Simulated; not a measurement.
# GaGe (quartet): one geometry, many settings at distance Ge1–Ga2 = 3.008 Å

What do other methods and options give for GaGe (quartet) at this geometry, and how long do they take?

The runs use an electronic-structure code, Gaussian basis; the settings change from run to run.

22 further runs of the same task are left out: 3 for a known fault of the program, 13 that didn't finish, 6 set aside as unsound or not needed. Runs told in other sessions of the task aren't counted.

**1. What is computed**

The geometry derives from a PBE0/def2-TZVP stationary point (not a proven minimum). One bond is set to the value named and the two fragments are kept rigid. No spin-orbit coupling is included. The filled d shell of Ge, Ga may be among the frozen orbitals whatever the setting's name suggests.

2 atoms, charge 0, spin multiplicity 4.

Atoms are counted from 1 here; the program's logs count them from 0.

No contacts short enough for the rule that draws bonds.

Coordinates:

```xyz
2

Ge    0.00000    0.00000    0.00000
Ga    0.00000    0.00000    3.00800
```

**2. HF (UHF)/cc-pVDZ**

in.yaml

```yaml
crystal:
  periodic: [false, false, false]
  atoms:
    - {symbol: Ge, position_ang: [0.000000, 0.000000, 0.000000]}
    - {symbol: Ga, position_ang: [0.000000, 0.000000, 3.008000]}
basis:
  gaussian: {orbitals: cc-pVDZ}
magnetization: {spin_polarized: true, initial_magnetization: 3}
hamiltonian: {xc: hf}
accuracy: high
output: {forces: true, orbitals: {seedname: orbitals}}
```

Launch:

```console
$ dft run in.yaml --threads 1 --pin off --events-out ev --progress --plain --max-ram 2393MiB
```

Standard output:

```text
Functional definition: HF
  name "HF"
  cite "Fock, Z. Phys. 61, 126 (1930) doi:10.1007/BF01340294"
  parent pbe
  exchange = exact_x
  correlation = 0
1016 factors; integrals over basis functions are off by at most 4.4e-9 eV
mean field evaluation 1: about -108804.7033 eV, gradient 6.2e0 eV
mean field evaluation 2: about -108804.7281 eV, gradient 6.3e0 eV
mean field evaluation 4: about -108805.3707 eV, gradient 1.1e0 eV
mean field evaluation 8: about -108805.4222 eV, gradient 1.4e-1 eV
mean field evaluation 16: about -108805.4242 eV, gradient 1.5e-8 eV
mean field evaluation 32: about -108803.1124 eV, gradient 6.4e0 eV
mean field evaluation 64: about -108793.3250 eV, gradient 1.3e1 eV
mean field evaluation 96: about -108805.4115 eV, gradient 5.5e-1 eV
mean field -108805.42416426 eV, -3998.5255870711 hartree, gradient 2.6e-8 eV, S^2 3.770157; 1 other end points of the search recorded, 0 dependent functions left out
the calculation of the forces begins
reference -108805.42416426 eV, -3998.5255870711 hartree; 33, 30 occupied and 21, 24 virtual orbitals, 1016 factors
Total energy: -108805.42416426 eV, -3998.5255870711 hartree
Atom 0 at     0.000000     0.000000     0.000000 Å, force    -0.000000     0.000000     1.092578 eV/Å
Atom 1 at     0.000000     0.000000     3.008000 Å, force     0.000000    -0.000000    -1.092578 eV/Å
Dipole moment:    -0.000000    -0.000000     0.818259 e Å
```

Run time: 5 s. Hardware: 1 thread of Arm Neoverse V2, shared host.

From the report: ⟨S²⟩ of the determinant 3.770 (pure quartet: 3.75).

**3. MP2 on UHF/def2-mTZVP**

in.yaml

```yaml
crystal:
  periodic: [false, false, false]
  atoms:
    - {symbol: Ge, position_ang: [0.000000, 0.000000, 0.000000]}
    - {symbol: Ga, position_ang: [0.000000, 0.000000, 3.008000]}
basis:
  gaussian: {orbitals: def2-mTZVP}
magnetization: {spin_polarized: true, initial_magnetization: 3}
correlation: {method: mp2, electrons: outside_noble_gas}
```

The command is unchanged.

Standard output:

```text
Functional definition: HF
  name "HF"
  cite "Fock, Z. Phys. 61, 126 (1930) doi:10.1007/BF01340294"
  parent pbe
  exchange = exact_x
  correlation = 0
667 factors; integrals over basis functions are off by at most 6.7e-4 eV
mean field evaluation 1: about -108806.3036 eV, gradient 6.5e0 eV
mean field evaluation 2: about -108806.3039 eV, gradient 6.5e0 eV
mean field evaluation 4: about -108806.9373 eV, gradient 1.6e0 eV
mean field evaluation 8: about -108806.9966 eV, gradient 1.5e-1 eV
mean field evaluation 16: about -108806.7861 eV, gradient 1.8e0 eV
mean field -108806.99842964 eV, -3998.5834402570 hartree, gradient 2.4e-6 eV, S^2 3.770819; 2 other end points of the search recorded, 0 dependent functions left out
28 core orbitals not correlated: weight in the atoms' cores, before any rotation towards them, 1.000 or more for the frozen orbitals, at most 0.000 for the correlated occupied ones
reference -108806.99842964 eV, -3998.5834402570 hartree; 5, 2 occupied and 39, 42 virtual orbitals, 667 factors
second order -2.38954637 eV of doubles, -0.00000000 eV of singles
Total energy: -108809.38797601 eV, -3998.6712544664 hartree
```

It took 2 s on 1 thread of Arm Neoverse V2, shared host.

From the report: ⟨S²⟩ of the determinant 3.771 (pure quartet: 3.75).

**4. CCSDT on UHF/cc-pVDZ**

in.yaml

```yaml
crystal:
  periodic: [false, false, false]
  atoms:
    - {symbol: Ge, position_ang: [0.000000, 0.000000, 0.000000]}
    - {symbol: Ga, position_ang: [0.000000, 0.000000, 3.008000]}
basis:
  gaussian: {orbitals: cc-pVDZ}
magnetization: {spin_polarized: true, initial_magnetization: 3}
correlation: {method: ccsdt, electrons: outside_noble_gas}
accuracy: high
```

The command is unchanged.

Standard output:

```text
Functional definition: HF
  name "HF"
  cite "Fock, Z. Phys. 61, 126 (1930) doi:10.1007/BF01340294"
  parent pbe
  exchange = exact_x
  correlation = 0
1016 factors; integrals over basis functions are off by at most 4.4e-9 eV
mean field evaluation 1: about -108804.7033 eV, gradient 6.2e0 eV
mean field evaluation 2: about -108804.7281 eV, gradient 6.3e0 eV
mean field evaluation 4: about -108805.3707 eV, gradient 1.1e0 eV
mean field evaluation 8: about -108805.4222 eV, gradient 1.4e-1 eV
mean field evaluation 16: about -108805.4242 eV, gradient 1.5e-8 eV
mean field evaluation 32: about -108804.4281 eV, gradient 4.2e0 eV
mean field evaluation 64: about -108804.1272 eV, gradient 1.8e-3 eV
mean field evaluation 96: about -108805.1284 eV, gradient 8.2e-1 eV
mean field evaluation 128: about -108800.6978 eV, gradient 6.5e0 eV
mean field evaluation 160: about -108803.6091 eV, gradient 5.3e0 eV
mean field evaluation 192: about -108804.1272 eV, gradient 1.6e-3 eV
mean field -108805.42416426 eV, -3998.5255870711 hartree, gradient 2.6e-8 eV, S^2 3.770157; 7 other end points of the search recorded, 0 dependent functions left out
determinant -108805.42416426 eV, -3998.5255870711 hartree, with singles and doubles -108808.53507545 eV, -3998.6399109487 hartree
determinant -108804.12723783 eV, -3998.4779259041 hartree, with singles and doubles -108806.99267978 eV, -3998.5832289533 hartree
determinant -108803.98493585 eV, -3998.4726964028 hartree, with singles and doubles -108806.86942375 eV, -3998.5786993777 hartree
determinant -108802.59806139 eV, -3998.4217297063 hartree, with singles and doubles -108805.56113543 eV, -3998.5306206689 hartree
28 core orbitals not correlated: weight in the atoms' cores, before any rotation towards them, 1.000 or more for the frozen orbitals, at most 0.000 for the correlated occupied ones
reference -108805.42416426 eV, -3998.5255870711 hartree; 5, 2 occupied and 21, 24 virtual orbitals, 1016 factors
second order -2.32217586 eV of doubles, -0.00000000 eV of singles
cycle   1  -2.83841932 eV  change   -5.2e-1 eV  update   9.1e-2
cycle   2  -3.13447041 eV  change   -3.0e-1 eV  update   4.8e-2
cycle   3  -3.22821262 eV  change   -9.4e-2 eV  update   3.5e-2
cycle   4  -3.25929132 eV  change   -3.1e-2 eV  update   2.2e-2
cycle   5  -3.27153088 eV  change   -1.2e-2 eV  update   1.2e-2
cycle   6  -3.27574705 eV  change   -4.2e-3 eV  update   6.2e-3
cycle   7  -3.27517902 eV  change    5.7e-4 eV  update   2.2e-3
cycle   8  -3.27657661 eV  change   -1.4e-3 eV  update   9.8e-4
cycle   9  -3.27653361 eV  change    4.3e-5 eV  update   4.0e-4
cycle  10  -3.27616560 eV  change    3.7e-4 eV  update   1.8e-4
cycle  11  -3.27624400 eV  change   -7.8e-5 eV  update   9.0e-5
cycle  12  -3.27630742 eV  change   -6.3e-5 eV  update   4.6e-5
cycle  13  -3.27632832 eV  change   -2.1e-5 eV  update   2.3e-5
cycle  14  -3.27632928 eV  change   -9.6e-7 eV  update   9.7e-6
cycle  15  -3.27631975 eV  change    9.5e-6 eV  update   4.6e-6
cycle  16  -3.27632074 eV  change   -1.0e-6 eV  update   2.2e-6
cycle  17  -3.27632237 eV  change   -1.6e-6 eV  update   9.9e-7
cycle  18  -3.27632298 eV  change   -6.1e-7 eV  update   5.3e-7
cycle  19  -3.27632319 eV  change   -2.2e-7 eV  update   3.1e-7
cycle  20  -3.27632305 eV  change    1.5e-7 eV  update   1.3e-7
cycle  21  -3.27632300 eV  change    5.0e-8 eV  update   6.9e-8
cycle  22  -3.27632299 eV  change    3.6e-9 eV  update   4.6e-8
cycle  23  -3.27632297 eV  change    2.3e-8 eV  update   3.9e-8
cycle  24  -3.27632297 eV  change   2.1e-10 eV  update   2.1e-8
cycle  25  -3.27632298 eV  change   -7.2e-9 eV  update   1.2e-8
cycle  26  -3.27632299 eV  change   -9.7e-9 eV  update   5.2e-9
cycle  27  -3.27632299 eV  change   -3.8e-9 eV  update   1.9e-9
cycle  28  -3.27632299 eV  change  -6.2e-10 eV  update   1.0e-9
cycle  29  -3.27632299 eV  change   5.8e-10 eV  update  6.8e-10
cycle  30  -3.27632299 eV  change   5.9e-10 eV  update  4.6e-10
Total energy: -108808.70048725 eV, -3998.6459897203 hartree
```

It took 13 s on 1 thread of Arm Neoverse V2, shared host.

From the report: ⟨S²⟩ of the determinant 3.770 (pure quartet: 3.75); correlation -3.2763 eV; T1 0.056; largest double amplitude 0.10.

**5. BCCD(T) on UHF/cc-pVDZ**

Changes to in.yaml since step 4:

```diff
@@ -8,3 +8,3 @@
 magnetization: {spin_polarized: true, initial_magnetization: 3}
-correlation: {method: ccsdt, electrons: outside_noble_gas}
-accuracy: high
+correlation: {method: bccd_t, electrons: outside_noble_gas}
+output: {forces: true}
```

Same command.

Standard output:

```text
Functional definition: HF
  name "HF"
  cite "Fock, Z. Phys. 61, 126 (1930) doi:10.1007/BF01340294"
  parent pbe
  exchange = exact_x
  correlation = 0
653 factors; integrals over basis functions are off by at most 9.6e-4 eV
mean field evaluation 1: about -108804.7311 eV, gradient 6.3e0 eV
mean field evaluation 2: about -108804.7322 eV, gradient 6.3e0 eV
mean field evaluation 4: about -108805.3715 eV, gradient 1.0e0 eV
mean field evaluation 8: about -108805.4242 eV, gradient 1.9e-2 eV
mean field evaluation 16: about -108805.3711 eV, gradient 1.0e0 eV
mean field evaluation 32: about -108804.1150 eV, gradient 6.0e-1 eV
mean field evaluation 64: about -108804.9555 eV, gradient 1.4e0 eV
mean field -108805.42414154 eV, -3998.5255862364 hartree, gradient 2.0e-6 eV, S^2 3.770157; 3 other end points of the search recorded, 0 dependent functions left out
determinant -108805.42414154 eV, -3998.5255862364 hartree, with singles and doubles -108808.53505722 eV, -3998.6399102789 hartree
determinant -108804.12720817 eV, -3998.4779248139 hartree, with singles and doubles -108806.99265113 eV, -3998.5832279006 hartree
28 core orbitals not correlated: weight in the atoms' cores, before any rotation towards them, 1.000 or more for the frozen orbitals, at most 0.000 for the correlated occupied ones
reference -108805.42414154 eV, -3998.5255862364 hartree; 5, 2 occupied and 21, 24 virtual orbitals, 653 factors
second order -2.32218108 eV of doubles, -0.00000000 eV of singles
cycle   1  -3.10394134 eV  change    7.0e-3 eV  update   2.0e-2
cycle   2  -3.09887311 eV  change    5.1e-3 eV  update   5.7e-3
cycle   3  -3.09573087 eV  change    3.1e-3 eV  update   3.7e-3
cycle   4  -3.09518727 eV  change    5.4e-4 eV  update   2.0e-3
cycle   5  -3.09547142 eV  change   -2.8e-4 eV  update   1.2e-3
cycle   6  -3.09528110 eV  change    1.9e-4 eV  update   6.1e-4
cycle   7  -3.09518073 eV  change    1.0e-4 eV  update   2.0e-4
cycle   8  -3.09514122 eV  change    4.0e-5 eV  update   7.3e-5
cycle   9  -3.09512026 eV  change    2.1e-5 eV  update   3.9e-5
cycle  10  -3.09511930 eV  change    9.6e-7 eV  update   1.7e-5
cycle  11  -3.09512232 eV  change   -3.0e-6 eV  update   5.9e-6
cycle  12  -3.09512339 eV  change   -1.1e-6 eV  update   2.1e-6
cycle  13  -3.09512321 eV  change    1.8e-7 eV  update   7.6e-7
cycle  14  -3.09512305 eV  change    1.6e-7 eV  update   2.9e-7
perturbative correction -0.13375787 eV, -0.0049155110 hartree
the calculation of the forces begins
Total energy: -108808.65302246 eV, -3998.6442454215 hartree
Atom 0 at     0.000000     0.000000     0.000000 Å, force     0.000000     0.000000     1.307011 eV/Å
Atom 1 at     0.000000     0.000000     3.008000 Å, force     0.000000     0.000000    -1.307011 eV/Å
Dipole moment:    -0.000000    -0.000000     0.569861 e Å
```

Wall time 6.5 s (1 thread of Arm Neoverse V2, shared host).

From the report: ⟨S²⟩ of the determinant 3.770 (pure quartet: 3.75); correlation -3.2289 eV; largest double amplitude 0.07.

**6. All runs side by side**

Where basis and cores are those of an earlier FCI/cc-pVDZ run (-108808.7006 eV), and the records show the same count of frozen orbitals and kind of state, the miss against it is given; a blank cell means that this couldn't be shown.

| level | correlated | functions | energy (eV) | from FCI (meV) | time |
| --- | --- | --- | --- | --- | --- |
| HF (UHF)/cc-pVDZ |  | 54 | -108805.4242 | 3276.5 | 5 s |
| MP2 on UHF/def2-mTZVP | outside noble gas | 72 | -108809.3880 |  | 2 s |
| CCSDT on UHF/cc-pVDZ | outside noble gas | 54 | -108808.7005 | 0.2 | 13 s |
| BCCD(T) on UHF/cc-pVDZ | outside noble gas | 54 | -108808.6530 | 47.6 | 6.5 s |

**7. Outcome**

| quantity | value |
| --- | --- |
| runs | 4 |
| quickest | MP2 on UHF/def2-mTZVP, 2 s |
| slowest | CCSDT on UHF/cc-pVDZ, 13 s |

Total energies in different bases, with other cores or another treatment of relativity can't be set against each other. «valence» and «outside noble gas» are the program's key words; the logs give how many orbitals each freezes, and for Ga to Kr the 3d shell needn't follow the word's plain sense. CCSDT on UHF/cc-pVDZ took 6 times as long as MP2 on UHF/def2-mTZVP; the jobs differ in more than the method. Among the correlated runs with a miss given, it spans +0 to +48 meV. Hartree-Fock, CASSCF and CASCI lack dynamic correlation by design.
